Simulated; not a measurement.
# CoCl+ (doublet): correlated methods under varied settings

Aim: run CoCl+ (doublet) at one geometry under a spread of methods and options, and see what each costs and gives.

The runs use an electronic-structure code, Gaussian basis; the settings change from run to run.

16 further runs of the same task are left out: 3 for a known fault of the program, 5 that didn't finish, 8 set aside as unsound or not needed. Runs told in other sessions of the task aren't counted.

**1. The geometry**

The geometry is a PBE0/def2-TZVP stationary point (not a proven minimum) of the parent state, kept for this charge and spin.

2 atoms, charge 1, spin multiplicity 2.

Atoms are counted from 1 here; the program's logs count them from 0.

Bond lengths: Co1–Cl2 2.092 Å.

**2. HF (UHF)/def2-SVPD**

Contents of in.yaml:

```yaml
crystal:
  periodic: [false, false, false]
  atoms:
    - {symbol: Co, position_ang: [0.000000, 0.000000, 0.000000]}
    - {symbol: Cl, position_ang: [0.000000, 0.000000, 2.092400]}
basis:
  gaussian: {orbitals: def2-SVPD}
total_charge: 1
magnetization: {spin_polarized: true, initial_magnetization: 1}
hamiltonian: {xc: hf}
output: {forces: true, orbitals: {seedname: orbitals}}
```

The run is started by

```sh
$ dft run in.yaml --threads 1 --pin off --events-out ev --progress --plain --max-ram 2393MiB
```

The program printed (excerpt; [...] marks lines left out):

```text
Functional definition: HF
  name "HF"
  cite "Fock, Z. Phys. 61, 126 (1930) doi:10.1007/BF01340294"
  parent pbe
[...]
599 factors; integrals over basis functions are off by at most 8.9e-4 eV
[...]
mean field -50076.60280683 eV, -1840.2812100104 hartree, gradient 4.3e-8 eV, S^2 1.755757; 19 other end points of the search recorded, 0 dependent functions left out
[...]
reference -50076.60280683 eV, -1840.2812100104 hartree; 22, 21 occupied and 39, 40 virtual orbitals, 599 factors
Total energy: -50076.60280683 eV, -1840.2812100104 hartree
Atom 0 at     0.000000     0.000000     0.000000 Å, force     0.000000     0.000000    -0.749862 eV/Å
Atom 1 at     0.000000     0.000000     2.092400 Å, force    -0.000000    -0.000000     0.749862 eV/Å
Dipole moment:    -0.000000     0.000000    -1.694274 e Å
```

Run time: 14 s. Hardware: 1 thread of Intel Xeon 6975P-C, shared host.

From the report: ⟨S²⟩ of the determinant 1.756 (pure doublet: 0.75). The determinant of HF (⟨S²⟩ 1.76) is far from a pure spin state, so its energy mixes those of several spin states; that is harmless only where they are near-degenerate.

**3. NEVPT2(3,2)/def2-SVP**

Contents of in.yaml:

```yaml
crystal:
  periodic: [false, false, false]
  atoms:
    - {symbol: Co, position_ang: [0.000000, 0.000000, 0.000000]}
    - {symbol: Cl, position_ang: [0.000000, 0.000000, 2.092400]}
basis:
  gaussian: {orbitals: def2-SVP}
total_charge: 1
magnetization: {spin_polarized: false, initial_magnetization: 1}
correlation: {method: sc_nevpt2, electrons: outside_noble_gas, active_space: {window: {electrons: 3, orbitals: 2}}}
scf: {lower_state_search: off}
```

Same command.

The program printed (excerpt; [...] marks lines left out):

```text
Functional definition: HF
  name "HF"
  cite "Fock, Z. Phys. 61, 126 (1930) doi:10.1007/BF01340294"
  parent pbe
[...]
496 factors; integrals over basis functions are off by at most 9.3e-4 eV
[...]
mean field -50074.13352885 eV, -1840.1904657184 hartree, gradient 7.9e-6 eV, S^2 0.750000; 0 other end points of the search recorded, 0 dependent functions left out
reference -50074.13352885 eV, -1840.1904657184 hartree; 22, 21 occupied and 27, 28 virtual orbitals, 496 factors
state -50075.12307173 eV, -1840.2268307486 hartree
state -50075.12307173 eV, -1840.2268307486 hartree; corrected -50082.83084380 eV, -1840.5100861477 hartree
WARN: 1 active orbitals are nearly empty or full. The corrections depend on them more than the energy does, and are more stable in an active space without them
Total energy: -50082.83084380 eV, -1840.5100861477 hartree
Checks for a lower state left out: stability, starts, cluster_reference, orbital_swaps, neighbouring_geometries, increment
```

Wall time 1.4 s (1 thread of Intel Xeon 6975P-C, shared host).

From the report: 1 determinant; active occupations 2.00, 1.00. The report marks this result as in doubt.

**4. CCSDT on UHF/def2-SVP**

Contents of in.yaml:

```yaml
crystal:
  periodic: [false, false, false]
  atoms:
    - {symbol: Co, position_ang: [0.000000, 0.000000, 0.000000]}
    - {symbol: Cl, position_ang: [0.000000, 0.000000, 2.092400]}
basis:
  gaussian: {orbitals: def2-SVP}
total_charge: 1
magnetization: {spin_polarized: true, initial_magnetization: 1}
correlation: {method: ccsdt, electrons: outside_noble_gas, diis_vectors: 2}
```

The command is unchanged.

The program printed (excerpt; [...] marks lines left out):

```text
Functional definition: HF
  name "HF"
  cite "Fock, Z. Phys. 61, 126 (1930) doi:10.1007/BF01340294"
  parent pbe
[...]
825 factors; integrals over basis functions are off by at most 1.9e-7 eV
[...]
mean field -50076.28806606 eV, -1840.2696435006 hartree, gradient 1.1e-7 eV, S^2 1.754891; 77 other end points of the search recorded, 0 dependent functions left out
determinant -50076.28806606 eV, -1840.2696435006 hartree, with singles and doubles -50084.67089594 eV, -1840.5777068165 hartree
determinant -50076.22616679 eV, -1840.2673687442 hartree, with singles and doubles -50084.66208088 eV, -1840.5773828690 hartree
determinant -50076.18463611 eV, -1840.2658425201 hartree, with singles and doubles -50084.60808949 eV, -1840.5753987221 hartree
determinant -50076.12980271 eV, -1840.2638274296 hartree, with singles and doubles -50084.60369031 eV, -1840.5752370554 hartree
[...]
determinant -50075.24883589 eV, -1840.2314524961 hartree, with singles and doubles -50084.50465475 eV, -1840.5715975655 hartree
determinant -50075.03553287 eV, -1840.2236137549 hartree, with singles and doubles -50084.49399552 eV, -1840.5712058461 hartree
determinant -50074.93248723 eV, -1840.2198268975 hartree, with singles and doubles -50084.47155456 eV, -1840.5703811560 hartree
14 core orbitals not correlated: weight in the atoms' cores, before any rotation towards them, 1.000 or more for the frozen orbitals, at most 0.000 for the correlated occupied ones
reference -50076.12015852 eV, -1840.2634730124 hartree; 8, 7 occupied and 27, 28 virtual orbitals, 825 factors
second order -7.52348727 eV of doubles, -0.00000000 eV of singles
cycle   1  -7.74335536 eV  change   -2.2e-1 eV  update   1.1e-1
[...]
cycle   4  -9.71887941 eV  change   -3.6e-7 eV  update   1.6e-6
WARN: the results are in doubt because among natural orbitals full CI differs from the method by +2.758 eV
Total energy: -50085.83903794 eV, -1840.6206352431 hartree
In doubt: among natural orbitals full CI differs from the method by +2.758 eV
```

Run time: 2.8 min. Hardware: 1 thread of Intel Xeon 6975P-C, shared host; peak memory 0.3 GiB.

From the report: ⟨S²⟩ of the determinant 1.755 (pure doublet: 0.75); correlation -9.7189 eV; T1 0.040; largest double amplitude 0.57. The determinant of CCSDT (⟨S²⟩ 1.75) is far from a pure spin state, so its energy mixes those of several spin states; high orders of coupled cluster remove much of that, low ones don't. Mind the lines of doubt at the end of the log.

**5. All runs side by side**

 † marks a result that the program doubts.

```
                  level         correlated  functions  energy (eV)     time
     HF (UHF)/def2-SVPD                            61  -50076.6028     14 s
 NEVPT2(3,2)/def2-SVP †  outside noble gas         49  -50082.8308    1.4 s
CCSDT on UHF/def2-SVP †  outside noble gas         49  -50085.8390  2.8 min
```

**6. Summary of results**

```
quantity                             value
    runs                                 3
quickest     NEVPT2(3,2)/def2-SVP †, 1.4 s
 slowest  CCSDT on UHF/def2-SVP †, 2.8 min
```

Total energies in different bases, with other cores or another treatment of relativity can't be set against each other. CCSDT on UHF/def2-SVP † took 120 times as long as NEVPT2(3,2)/def2-SVP †; the jobs differ in more than the method.
